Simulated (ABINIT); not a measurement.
# HfMoC2 (P4/mmm) in ABINIT: settings compared

The runs below take HfMoC2 through band structure, with PBEsol, LDA.

Program: ABINIT 10.8.3 (patched build). These are calculated values, not measurements. Logs are shortened: lines on timing, memory, paths and dates and some standing lists are left out, and cuts for length are marked. The log counts tension as positive stress, the text compression.

## (1) The crystal as given

It takes space group P4/mmm (No. 123, tetragonal). Conventional cell: a = 3.191 Å, b = 3.191 Å, c = 4.485 Å, α = 90.00°, β = 90.00°, γ = 90.00°. Hf (site symmetry 4/mmm) has 6 C at 2.24 to 2.26 Å as nearest neighbours. Around Mo (site symmetry 4/mmm) lie 6 C at 2.24 to 2.26 Å. Around C (site symmetry 4/mmm) lie 2 Mo at 2.24 Å and 4 Hf at 2.26 Å. C (site symmetry 4/mmm) has 2 Hf at 2.24 Å and 4 Mo at 2.26 Å as nearest neighbours.

The cell comes from a database or a generator and needn't be the stable form of this composition.

## (2) Band structure, PBEsol

run.abi reads:

```
# Datasets: ground state, then fixed potential
ndtset 2

# Pseudopotentials
pp_dirpath "./"
pseudos "Hf.upf, Mo.upf, C.upf"

# Structure
acell 3*1.0
rprim
     6.0309154178     0.0000000000     0.0000000000
     0.0000000000     6.0309154178     0.0000000000
     0.0000000000     0.0000000000     8.4757315840
ntypat 3
znucl 72 42 6
natom 4
typat 1 2 3 3
xred
     0.0000000000     0.0000000000     0.0000000000
     0.5000000000     0.5000000000     0.5000000000
     0.5000000000     0.5000000000     0.0000000000
     0.0000000000     0.0000000000     0.5000000000

# Plane-wave basis
ecut 1115.666836 eV

# Exchange and correlation
ixc -116133

# Bands and occupations
occopt 3
tsmear 0.05 eV

# SCF cycle
nstep 100

# Output
iomode 3
prtwf 0
prteig 0
prtebands 0
enunit 1
prtden1 1

# Dataset 1
kptopt1 1
ngkpt1 8 8 6
nshiftk1 1
shiftk1 0.0 0.0 0.0
nband1 21
tolvrs1 1.0e-10

# Dataset 2: bands along G-X-M-G-Z-R-A-Z
iscf2 -2
getden2 1
nband2 27
nbdbuf2 4
tolwfr2 1.0e-11
kptopt2 -7
ndivsm2 6
prteig2 1
prtvol2 -3
kptbounds2
     0.0000000000     0.0000000000     0.0000000000
     0.0000000000     0.5000000000     0.0000000000
     0.5000000000     0.5000000000     0.0000000000
     0.0000000000     0.0000000000     0.0000000000
     0.0000000000     0.0000000000     0.5000000000
     0.0000000000     0.5000000000     0.5000000000
     0.5000000000     0.5000000000     0.5000000000
     0.0000000000     0.0000000000     0.5000000000
```

Potentials or basis: PseudoDojo NC SR PBEsol v0.4.1 standard.

Run with:

```bash
$ abinit run.abi > log 2>&1
```

run.abo:

```text
.Version 10.8.3 of ABINIT
 DATASET    1 : space group P4/m m m (#123); Bravais tP (primitive tetrag.)
================================================================================
 Values of the parameters that define the memory need for DATASET  1.
     intxc =       0    ionmov =       0      iscf =       7    lmnmax =       8
     lnmax =       8     mgfft =      50  mpssoang =       4    mqgrid =    3001
     natom =       4  nloc_mem =       1    nspden =       1   nspinor =       1
    nsppol =       1      nsym =      16    n1xccc =    2501    ntypat =       3
    occopt =       3   xclevel =       2
       mpw =        3904          nfft =       64800          nkpt =          60
================================================================================
================================================================================

 DATASET    2 : space group P4/m m m (#123); Bravais tP (primitive tetrag.)
================================================================================
 Values of the parameters that define the memory need for DATASET  2.
     intxc =       0    ionmov =       0      iscf =      -2    lmnmax =       8
     lnmax =       8     mgfft =      50  mpssoang =       4    mqgrid =    3001
     natom =       4  nloc_mem =       1    nspden =       1   nspinor =       1
    nsppol =       1      nsym =      16    n1xccc =    2501    ntypat =       3
    occopt =       3   xclevel =       2
       mpw =        3904          nfft =       64800          nkpt =          63
================================================================================
================================================================================

--------------------------------------------------------------------------------
------------- Echo of variables that govern the present computation ------------
--------------------------------------------------------------------------------
 -outvars: echo values of preprocessed input variables --------
            acell      1.0000000000E+00  1.0000000000E+00  1.0000000000E+00 Bohr
              amu      1.78490000E+02  9.59400000E+01  1.20110000E+01
             ecut      4.10000000E+01 Hartree
           enunit           1
           getden1          0
           getden2          1
             iscf1          7
             iscf2         -2
              ixc     -116133
           jdtset        1    2
           kptopt1          1
           kptopt2         -7
         kptrlatt        8    0    0      0    8    0      0    0    6
          kptrlen1     4.82473233E+01
          kptrlen2     3.00000000E+01
            natom           4
            nband1         21
            nband2         27
[... 961 lines left out ...]
       0.000000000000      0.000000000000      0.000000000000
       0.500000000000      0.500000000000      0.500000000000
       0.500000000000      0.500000000000      0.000000000000
       0.000000000000      0.000000000000      0.500000000000

 cartesian coordinates (angstrom) at end:
    1      0.00000000000000     0.00000000000000     0.00000000000000
    2      1.59571149890910     1.59571149890910     2.24258199847040
    3      1.59571149890910     1.59571149890910     0.00000000000000
    4      0.00000000000000     0.00000000000000     2.24258199847040
 length scales=  1.000000000000  1.000000000000  1.000000000000 bohr
              =  0.529177210544  0.529177210544  0.529177210544 angstroms
 Eigenvalues (   eV  ) for nkpt=  63  k points:
 kpt#   1, nband= 27, wtk=  1.00000, kpt=  0.0000  0.0000  0.0000 (reduced coord)
 -48.12432  -47.55215  -22.19970  -22.13499  -22.13499  -16.46234  -16.16673  -16.16673
   0.28707    2.05125    9.77106   10.05112   12.45153   12.45153   12.61368   12.61368
  13.41127   13.41416   13.92050   13.94882   13.94882   14.24077   17.96946   18.40125
  18.40125   20.98183   21.54582
 kpt#   2, nband= 27, wtk=  1.00000, kpt=  0.0000  0.0625  0.0000 (reduced coord)
 -48.12353  -47.55146  -22.19838  -22.14471  -22.13373  -16.46126  -16.18759  -16.16424
   0.35365    2.10225    9.72454   10.02426   12.12713   12.27834   12.47985   12.57245
  12.96970   13.14409   13.92070   14.07011   14.54707   14.76123   18.31962   18.35984
  18.39213   21.11687   21.50922
 kpt#   3, nband= 27, wtk=  1.00000, kpt=  0.0000  0.1250  0.0000 (reduced coord)
 -48.12128  -47.54951  -22.19463  -22.17229  -22.13013  -16.45818  -16.24649  -16.15712
   0.54856    2.25040    9.54982    9.95001   11.36345   11.89110   12.12248   12.56280
  12.57016   12.57312   14.24331   14.39480   15.38785   15.57638   18.23908   18.36877
  19.20157   21.40261   21.49383
 kpt#   4, nband= 27, wtk=  1.00000, kpt=  0.0000  0.1875  0.0000 (reduced coord)
 -48.11792  -47.54657  -22.21332  -22.18899  -22.12473  -16.45357  -16.33332  -16.14644
[... 284 lines left out ...]
 -48.11914  -47.55231  -22.19257  -22.15011  -22.14752  -16.49926  -16.20056  -16.19841
   2.03459    2.09894    8.41100    8.74121   10.00614   10.78514   10.95396   11.23335
  12.60089   13.28318   14.59069   15.34280   15.99928   18.60549   18.64448   18.68825
  19.22348   21.50741   24.40702
 kpt#  62, nband= 27, wtk=  1.00000, kpt=  0.0417  0.0417  0.5000 (reduced coord)
 -48.12094  -47.55442  -22.19418  -22.13754  -22.13685  -16.50713  -16.17757  -16.17699
   1.85937    1.96130    8.46911    8.88066   10.20485   11.35720   11.52840   11.60715
  12.23220   12.71252   13.94089   15.66891   15.94188   18.06799   18.29089   18.78602
  18.93719   20.97528   24.65522
 kpt#  63, nband= 27, wtk=  1.00000, kpt=  0.0000  0.0000  0.5000 (reduced coord)
 -48.12156  -47.55513  -22.19471  -22.13321  -22.13321  -16.50988  -16.16967  -16.16967
   1.79916    1.91398    8.48857    8.92924   10.29425   11.62501   11.62501   12.08411
  12.08411   12.38283   13.52373   15.92841   15.92841   17.69732   18.18180   18.83679
  18.83679   20.79952   24.53518

== END DATASET(S) ==============================================================
================================================================================

 -outvars: echo values of variables after computation  --------
            acell      1.0000000000E+00  1.0000000000E+00  1.0000000000E+00 Bohr
           etotal1    -1.3873185697E+02
            fcart1    -0.0000000000E+00 -0.0000000000E+00 -0.0000000000E+00
                      -0.0000000000E+00 -0.0000000000E+00 -0.0000000000E+00
                      -0.0000000000E+00 -0.0000000000E+00 -0.0000000000E+00
                      -0.0000000000E+00 -0.0000000000E+00 -0.0000000000E+00
            rprim      6.0309154178E+00  0.0000000000E+00  0.0000000000E+00
                       0.0000000000E+00  6.0309154178E+00  0.0000000000E+00
                       0.0000000000E+00  0.0000000000E+00  8.4757315840E+00
           strten1     2.3708859343E-04  2.3708859343E-04  3.8489926359E-04
                       0.0000000000E+00  0.0000000000E+00  0.0000000000E+00
           xangst      0.0000000000E+00  0.0000000000E+00  0.0000000000E+00
                       1.5957114989E+00  1.5957114989E+00  2.2425819985E+00
                       1.5957114989E+00  1.5957114989E+00  0.0000000000E+00
                       0.0000000000E+00  0.0000000000E+00  2.2425819985E+00
             xred      0.0000000000E+00  0.0000000000E+00  0.0000000000E+00
                       5.0000000000E-01  5.0000000000E-01  5.0000000000E-01
                       5.0000000000E-01  5.0000000000E-01  0.0000000000E+00
                       0.0000000000E+00  0.0000000000E+00  5.0000000000E-01
 Calculation completed.
```

Run time: 14 min. Hardware: 1 thread of Arm Neoverse V1, shared host; peak memory 0.16 GiB.

Results:

```
Free energy                                           : -3775.0861 eV
Pressure                                              : -8.4 GPa
Band gap on the k mesh                                : none (metal or under the smearing width)
Valence electrons inside the program's atomic spheres : Hf 8.50; Mo 10.43; C 3.95, 3.89
```

Stress tensor (GPa, compression positive):
```
 -6.98   0.00   0.00
  0.00  -6.98   0.00
  0.00   0.00 -11.32
```

Levels at the corners of the path, in eV from the Fermi level:
| point | band 14 | band 15 | band 16 | band 17 | band 18 | band 19 | band 20 | band 21 |
| --- | --- | --- | --- | --- | --- | --- | --- | --- |
| Γ | -1.36 | -1.20 | -1.20 | -0.40 | -0.40 | 0.11 | 0.14 | 0.14 |
| X | -4.27 | -3.81 | -3.70 | -0.41 | 0.97 | 2.23 | 3.15 | 3.27 |
| M | -3.88 | -1.26 | -1.03 | -1.03 | -0.93 | 1.08 | 1.41 | 2.50 |
| Γ | -1.36 | -1.20 | -1.20 | -0.40 | -0.40 | 0.11 | 0.14 | 0.14 |
| Z | -2.19 | -2.19 | -1.73 | -1.73 | -1.43 | -0.29 | 2.12 | 2.12 |
| R | -5.17 | -4.36 | -4.27 | 1.02 | 1.08 | 1.76 | 4.53 | 5.33 |
| A | -4.21 | -4.21 | -4.21 | 1.11 | 1.11 | 1.41 | 3.11 | 3.11 |
| Z | -2.19 | -2.19 | -1.73 | -1.73 | -1.43 | -0.29 | 2.12 | 2.12 |

Caveat: spin-orbit coupling is left out, which moves the levels of the heavy elements.

## (3) Band structure, LDA

Changes to run.abi since step 2:

```diff
@@ -5,3 +5,3 @@
 pp_dirpath "./"
-pseudos "Hf.upf, Mo.upf, C.upf"
+pseudos "Hf.LDA_PW-JTH.xml, Mo.LDA_PW-JTH.xml, C.LDA_PW-JTH.xml"
 
@@ -24,6 +24,7 @@
 # Plane-wave basis
-ecut 1115.666836 eV
+ecut 517.016339 eV
+pawecutdg 38.0
 
 # Exchange and correlation
-ixc -116133
+ixc 7
 
@@ -50,3 +51,3 @@
 nband1 21
-tolvrs1 1.0e-10
+tolvrs1 1.0e-9
```

Potentials or basis: JTH PAW LDA v2.0.

Run with:

```bash
$ abinit run.abi > log 2>&1
```

Run time: 1.7 min. Hardware: 1 thread of Arm Neoverse V1, shared host; peak memory 0.12 GiB.

The run converged. Its results:

```
Free energy                                           : -3562.7594 eV
Pressure                                              : -14.4 GPa
Band gap on the k mesh                                : none (metal or under the smearing width)
Valence electrons inside the program's atomic spheres : Hf 9.78; Mo 11.19; C 2.43, 2.40
```

Stress tensor (GPa, compression positive):
```
-12.89   0.00   0.00
  0.00 -12.89   0.00
  0.00   0.00 -17.37
```

Levels at the corners of the path, in eV from the Fermi level:
```csv
point,band 15,band 16,band 17,band 18,band 19,band 20
Γ,-1.19,-1.19,-0.41,-0.39,0.10,0.13
X,-3.78,-3.67,-0.40,0.97,2.22,3.18
M,-1.25,-1.02,-1.02,-0.92,1.09,1.41
Γ,-1.19,-1.19,-0.41,-0.39,0.10,0.13
Z,-2.17,-1.72,-1.72,-1.43,-0.28,2.11
R,-4.34,-4.25,1.02,1.09,1.77,4.48
A,-4.15,-4.15,1.12,1.12,1.42,3.07
Z,-2.17,-1.72,-1.72,-1.43,-0.28,2.11
```

Caveat: spin-orbit coupling is left out, which moves the levels of the heavy elements.
